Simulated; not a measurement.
# BGeH₄ (doublet): wave-function methods side by side at distance Ge1–B2 = 2.779 Å, cc-pVDZ

Aim: climb from Hartree-Fock through coupled cluster and multireference methods for BGeH₄ (doublet) at one geometry and basis, and see what each rung misses.

Computed with an electronic-structure code, Gaussian basis. Level: cc-pVDZ, core rule «outside noble gas», up to 15 orbitals frozen.

Plan: UHF; CCSD(T) on ROHF; CCSD(T) on UHF; BCCD(T) on ROHF; CISD; CCSDT(Q) on ROHF; CCSDT(Q) on UHF; CASSCF and MRCISD+Q, 3 electrons in 3 orbitals; CASSCF and NEVPT2, 3 electrons in 3 orbitals; CASSCF and MRCISD+Q, 9 electrons in 9 orbitals; CASSCF and NEVPT2, 9 electrons in 9 orbitals.

19 further runs of the same task are left out: 1 for a mislabelled method, 15 that didn't finish, 3 set aside as unsound or not needed.

### 1 The system

The geometry derives from a PBE0/def2-TZVP stationary point (not a proven minimum). One bond is set to the value named and the two fragments are kept rigid. No spin-orbit coupling is included. The filled d shell of Ge may be among the frozen orbitals whatever the setting's name suggests; the logs give the count.

6 atoms, charge 0, spin multiplicity 2.

Atoms are counted from 1 here; the program's logs count them from 0.

Bond lengths: Ge1–H3 1.536 Å, Ge1–H4 1.536 Å, B2–H5 1.193 Å, B2–H6 1.193 Å. Angles: H3–Ge1–H4 109.7°, H5–B2–H6 121.9°.

In the tables R marks a restricted open-shell determinant and U an unrestricted one; 'frontier' is the active space of 9 electrons in 9 orbitals; 'pair' is the active space of 3 electrons in 3 orbitals; energies count from the table's Hartree-Fock row.

### 2 UHF

Contents of in.yaml:

```yaml
crystal:
  periodic: [false, false, false]
  atoms:
    - {symbol: Ge, position_ang: [0.000000, 0.000000, 0.400428]}
    - {symbol: B, position_ang: [0.000000, 0.000000, -2.378572]}
    - {symbol: H, position_ang: [0.000000, 1.255258, 1.285075]}
    - {symbol: H, position_ang: [0.000000, -1.255258, 1.285075]}
    - {symbol: H, position_ang: [0.000000, 1.042369, -2.957981]}
    - {symbol: H, position_ang: [0.000000, -1.042369, -2.957981]}
basis:
  gaussian: {orbitals: cc-pVDZ}
magnetization: {spin_polarized: true, initial_magnetization: 1}
hamiltonian: {xc: hf}
output: {orbitals: {seedname: orbitals}}
```

On the command line:

```
$ dft run in.yaml --threads 1 --pin off --events-out ev --progress --plain --max-ram 2393MiB
```

Output:

```text
Functional definition: HF
  name "HF"
  cite "Fock, Z. Phys. 61, 126 (1930) doi:10.1007/BF01340294"
  parent pbe
  exchange = exact_x
  correlation = 0
632 factors; integrals over basis functions are off by at most 1.2e-3 eV
mean field evaluation 1: about -57202.9497 eV, gradient 8.7e0 eV
mean field evaluation 2: about -57202.9656 eV, gradient 8.7e0 eV
mean field evaluation 4: about -57204.0856 eV, gradient 1.1e0 eV
mean field evaluation 8: about -57204.2127 eV, gradient 5.1e-1 eV
mean field evaluation 16: about -57204.2825 eV, gradient 9.1e-5 eV
mean field evaluation 32: about -57201.4603 eV, gradient 2.2e-1 eV
mean field -57204.28246894 eV, -2102.2186062784 hartree, gradient 2.6e-5 eV, S^2 0.986555; 2 other end points of the search recorded, 0 dependent functions left out
reference -57204.28246894 eV, -2102.2186062784 hartree; 21, 20 occupied and 40, 41 virtual orbitals, 632 factors
Total energy: -57204.28246894 eV, -2102.2186062784 hartree
```

Wall time 1.9 s (1 thread of Arm Neoverse V1, shared host).

From the report: ⟨S²⟩ of the determinant 0.987 (pure doublet: 0.75).

### 3 CCSD(T) on ROHF

in.yaml: that of step 2 with these lines changed.

```diff
@@ -11,4 +11,4 @@
   gaussian: {orbitals: cc-pVDZ}
-magnetization: {spin_polarized: true, initial_magnetization: 1}
-hamiltonian: {xc: hf}
-output: {orbitals: {seedname: orbitals}}
+magnetization: {spin_polarized: false, initial_magnetization: 1}
+correlation: {method: ccsd_t, electrons: outside_noble_gas}
+output: {forces: true}
```

Launched as before.

Output (excerpt; [...] marks lines left out):

```text
Functional definition: HF
  name "HF"
  cite "Fock, Z. Phys. 61, 126 (1930) doi:10.1007/BF01340294"
  parent pbe
[...]
632 factors; integrals over basis functions are off by at most 1.2e-3 eV
[...]
mean field -57204.06609448 eV, -2102.2106546635 hartree, gradient 6.0e-6 eV, S^2 0.750000; 4 other end points of the search recorded, 0 dependent functions left out
[...]
determinant -57204.06609448 eV, -2102.2106546635 hartree, with singles and doubles -57209.92010347 eV, -2102.4257855261 hartree
determinant -57202.44005038 eV, -2102.1508986451 hartree, with singles and doubles -57208.17519411 eV, -2102.3616612898 hartree
15 core orbitals not correlated: weight in the atoms' cores, before any rotation towards them, 0.999 or more for the frozen orbitals, at most 0.000 for the correlated occupied ones
reference -57204.06609448 eV, -2102.2106546635 hartree; 6, 5 occupied and 40, 41 virtual orbitals, 632 factors
second order -4.61424633 eV of doubles, -0.05313868 eV of singles
cycle   1  -5.85401984 eV  change   -1.1e-5 eV  update   2.3e-3
[...]
cycle  11  -5.85469235 eV  change   -5.3e-7 eV  update   6.2e-7
perturbative correction -0.18882209 eV, -0.0069390839 hartree
[...]
Total energy: -57210.10960892 eV, -2102.4327497228 hartree
Atom 0 at     0.000000     0.000000     0.400428 Å, force    -0.000000    -0.000000    -2.748695 eV/Å
Atom 1 at     0.000000     0.000000    -2.378572 Å, force     0.000000     0.000000     2.450227 eV/Å
Atom 2 at     0.000000     1.255258     1.285075 Å, force     0.000000     0.268078    -0.065036 eV/Å
Atom 3 at     0.000000    -1.255258     1.285075 Å, force     0.000000    -0.268078    -0.065036 eV/Å
Atom 4 at     0.000000     1.042369    -2.957981 Å, force    -0.000000     0.467412     0.214271 eV/Å
Atom 5 at     0.000000    -1.042369    -2.957981 Å, force    -0.000000    -0.467412     0.214271 eV/Å
Dipole moment:     0.000000    -0.000000    -0.183797 e Å
```

It took 11 s on 1 thread of Arm Neoverse V1, shared host.

From the report: correlation -6.0435 eV; T1 0.030; largest double amplitude 0.13.

### 4 CCSD(T) on UHF

in.yaml: that of step 3 with these lines changed.

```diff
@@ -11,3 +11,3 @@
   gaussian: {orbitals: cc-pVDZ}
-magnetization: {spin_polarized: false, initial_magnetization: 1}
+magnetization: {spin_polarized: true, initial_magnetization: 1}
 correlation: {method: ccsd_t, electrons: outside_noble_gas}
```

The command is unchanged.

Output (excerpt; [...] marks lines left out):

```text
Functional definition: HF
  name "HF"
  cite "Fock, Z. Phys. 61, 126 (1930) doi:10.1007/BF01340294"
  parent pbe
[...]
632 factors; integrals over basis functions are off by at most 1.2e-3 eV
[...]
mean field -57204.28246894 eV, -2102.2186062784 hartree, gradient 2.0e-6 eV, S^2 0.986552; 2 other end points of the search recorded, 0 dependent functions left out
determinant -57204.28246894 eV, -2102.2186062784 hartree, with singles and doubles -57209.92467632 eV, -2102.4259535751 hartree
determinant -57202.53825872 eV, -2102.1545077348 hartree, with singles and doubles -57208.17750350 eV, -2102.3617461582 hartree
determinant -57201.86339808 eV, -2102.1297070640 hartree, with singles and doubles -57208.08176268 eV, -2102.3582277481 hartree
[...]
second order -4.29770505 eV of doubles, -0.00000000 eV of singles
cycle   1  -5.64329820 eV  change   -1.1e-3 eV  update   3.2e-3
[...]
cycle  14  -5.64707029 eV  change    7.1e-7 eV  update   3.8e-7
perturbative correction -0.17548254 eV, -0.0064488643 hartree
[...]
Total energy: -57210.10502177 eV, -2102.4325811483 hartree
Atom 0 at     0.000000     0.000000     0.400428 Å, force    -0.000000    -0.000000    -2.789971 eV/Å
Atom 1 at     0.000000     0.000000    -2.378572 Å, force     0.000000     0.000000     2.487463 eV/Å
Atom 2 at     0.000000     1.255258     1.285075 Å, force     0.000000     0.266323    -0.067319 eV/Å
Atom 3 at     0.000000    -1.255258     1.285075 Å, force     0.000000    -0.266323    -0.067319 eV/Å
Atom 4 at     0.000000     1.042369    -2.957981 Å, force    -0.000000     0.464683     0.218574 eV/Å
Atom 5 at     0.000000    -1.042369    -2.957981 Å, force    -0.000000    -0.464683     0.218574 eV/Å
Dipole moment:    -0.000000     0.000000    -0.185364 e Å
```

It took 12 s on 1 thread of Arm Neoverse V1, shared host.

From the report: ⟨S²⟩ of the determinant 0.987 (pure doublet: 0.75); correlation -5.8226 eV; T1 0.053; largest double amplitude 0.14.

### 5 BCCD(T) on ROHF

in.yaml: that of step 4 with these lines changed.

```diff
@@ -11,4 +11,3 @@
   gaussian: {orbitals: cc-pVDZ}
-magnetization: {spin_polarized: true, initial_magnetization: 1}
-correlation: {method: ccsd_t, electrons: outside_noble_gas}
-output: {forces: true}
+magnetization: {spin_polarized: false, initial_magnetization: 1}
+correlation: {method: bccd_t, electrons: outside_noble_gas}
```

Launched as before.

Output (excerpt; [...] marks lines left out):

```text
Functional definition: HF
  name "HF"
  cite "Fock, Z. Phys. 61, 126 (1930) doi:10.1007/BF01340294"
  parent pbe
[...]
632 factors; integrals over basis functions are off by at most 1.2e-3 eV
[...]
mean field -57204.06609448 eV, -2102.2106546635 hartree, gradient 6.0e-6 eV, S^2 0.750000; 4 other end points of the search recorded, 0 dependent functions left out
[...]
determinant -57204.06609448 eV, -2102.2106546635 hartree, with singles and doubles -57209.92010347 eV, -2102.4257855261 hartree
determinant -57202.44005038 eV, -2102.1508986451 hartree, with singles and doubles -57208.17519411 eV, -2102.3616612898 hartree
15 core orbitals not correlated: weight in the atoms' cores, before any rotation towards them, 0.999 or more for the frozen orbitals, at most 0.000 for the correlated occupied ones
reference -57204.06609448 eV, -2102.2106546635 hartree; 6, 5 occupied and 40, 41 virtual orbitals, 632 factors
second order -4.61424633 eV of doubles, -0.05313868 eV of singles
cycle   1  -5.84754272 eV  change    6.5e-3 eV  update   1.5e-2
[...]
cycle  12  -5.83975210 eV  change    5.0e-6 eV  update   8.7e-6
perturbative correction -0.20129779 eV, -0.0073975573 hartree
Total energy: -57210.10714437 eV, -2102.4326591522 hartree
```

Run time: 6.5 s. Hardware: 1 thread of Arm Neoverse V1, shared host.

From the report: correlation -6.0410 eV; largest double amplitude 0.13.

### 6 CISD

in.yaml: that of step 5 with these lines changed.

```diff
@@ -12,2 +12,2 @@
 magnetization: {spin_polarized: false, initial_magnetization: 1}
-correlation: {method: bccd_t, electrons: outside_noble_gas}
+correlation: {active_space: {ras: {orbitals: [5, 1, 40], electrons: 11, max_holes: 2, max_particles: 2}, fixed_orbitals: true}}
```

Launched as before.

Output:

```text
Functional definition: HF
  name "HF"
  cite "Fock, Z. Phys. 61, 126 (1930) doi:10.1007/BF01340294"
  parent pbe
  exchange = exact_x
  correlation = 0
632 factors; integrals over basis functions are off by at most 1.2e-3 eV
mean field evaluation 1: about -57202.9466 eV, gradient 1.2e1 eV
mean field evaluation 2: about -57202.9623 eV, gradient 1.2e1 eV
mean field evaluation 4: about -57204.0345 eV, gradient 1.1e0 eV
mean field evaluation 8: about -57204.0650 eV, gradient 2.2e-1 eV
mean field evaluation 16: about -57202.9107 eV, gradient 3.1e0 eV
mean field evaluation 32: about -57202.9107 eV, gradient 3.1e0 eV
mean field -57204.06609448 eV, -2102.2106546635 hartree, gradient 6.0e-6 eV, S^2 0.750000; 3 other end points of the search recorded, 0 dependent functions left out
reference -57204.06609448 eV, -2102.2106546635 hartree; 21, 20 occupied and 40, 41 virtual orbitals, 632 factors
state -57209.41413792 eV, -2102.4071916349 hartree
Total energy: -57209.41413792 eV, -2102.4071916349 hartree
```

Run time: 4.5 s. Hardware: 1 thread of Arm Neoverse V1, shared host.

From the report: 30,034 determinants.

### 7 CCSDT(Q) on ROHF

in.yaml: that of step 6 with these lines changed.

```diff
@@ -12,2 +12,2 @@
 magnetization: {spin_polarized: false, initial_magnetization: 1}
-correlation: {active_space: {ras: {orbitals: [5, 1, 40], electrons: 11, max_holes: 2, max_particles: 2}, fixed_orbitals: true}}
+correlation: {method: ccsdt_q, electrons: outside_noble_gas}
```

The command is unchanged.

Output (excerpt; [...] marks lines left out):

```text
Functional definition: HF
  name "HF"
  cite "Fock, Z. Phys. 61, 126 (1930) doi:10.1007/BF01340294"
  parent pbe
[...]
1184 factors; integrals over basis functions are off by at most 2.1e-7 eV
[...]
mean field -57204.06616341 eV, -2102.2106571965 hartree, gradient 6.5e-6 eV, S^2 0.750000; 4 other end points of the search recorded, 0 dependent functions left out
[...]
determinant -57204.06616341 eV, -2102.2106571965 hartree, with singles and doubles -57209.92016248 eV, -2102.4257876945 hartree
determinant -57202.44012317 eV, -2102.1509013199 hartree, with singles and doubles -57208.17526368 eV, -2102.3616638464 hartree
15 core orbitals not correlated: weight in the atoms' cores, before any rotation towards them, 0.999 or more for the frozen orbitals, at most 0.000 for the correlated occupied ones
reference -57204.06616341 eV, -2102.2106571965 hartree; 6, 5 occupied and 40, 41 virtual orbitals, 1184 factors
second order -4.61428672 eV of doubles, -0.05313850 eV of singles
cycle   1  -5.49244760 eV  change   -8.2e-1 eV  update   9.3e-2
[...]
cycle  21  -6.09718637 eV  change    6.1e-7 eV  update   9.9e-7
perturbative correction -0.01103620 eV, -0.0004055727 hartree
Total energy: -57210.17438597 eV, -2102.4351302355 hartree
```

Wall time 86 s (1 thread of Arm Neoverse V1, shared host); peak memory 0.95 GiB.

From the report: correlation -6.1082 eV; T1 0.034; largest double amplitude 0.15.

[end of part 1 of 2]
